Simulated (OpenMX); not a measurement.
The system is YZn.

```
Y Zn
1.0
     3.56000    0.00000    0.00000
     0.00000    3.56000    0.00000
     0.00000    0.00000    3.56000
Y Zn
1 1
Direct
  0.00000 0.00000 0.00000
  0.50000 0.50000 0.50000
```

| Quantity | Value |
| --- | --- |
| Program | OpenMX 3.8.5 |
| Task | single point |
| Functional | PBE |
| Potentials or basis | OpenMX 2013 PBE set, Y8.0-s3p2d2, Zn6.0H-s3p2d1, grid cutoff 500 Ry |
| k mesh | 9 × 9 × 9 |
| Occupations | fermi-dirac, width 0.05 eV |
| Spin | no spin polarisation |

On this cell: pressure 1.4 GPa; largest force zero by symmetry; band gap on the k mesh none (metal or under the smearing width).

The same run follows on a disturbed copy (atoms moved at random, drawn with an rms of 0.05 Å):

```
CELL_PARAMETERS angstrom
3.56000 0.00000 0.00000
0.00000 3.56000 0.00000
0.00000 0.00000 3.56000
ATOMIC_POSITIONS crystal
Y 0.00131 0.99038 0.99347
Zn 0.48564 0.49526 0.49622
```

Problem. What does the disturbed cell give?

Solution. The energy (extrapolated to zero smearing) moves by +1.5 meV/atom; pressure 1.4 GPa; largest force 0.102 eV/Å; band gap on the k mesh none (metal or under the smearing width).

Forces in eV/Å, atoms in the order of the input:
```
Y   -0.096  0.030  0.017
Zn   0.092 -0.010 -0.005
```

The forces don't sum to zero, so they hold noise of the program's grid.

Of two timed runs behind this (PBE single point; inputs of 2 atoms), the shorter took 1.7 min of wall time and the longer 1.8 min, on one thread of Intel Xeon 6975P-C (Granite Rapids). Launch command: `openmx YZn.dat -nt 1 > YZn.std`. The hosts were shared, so the times are rough.
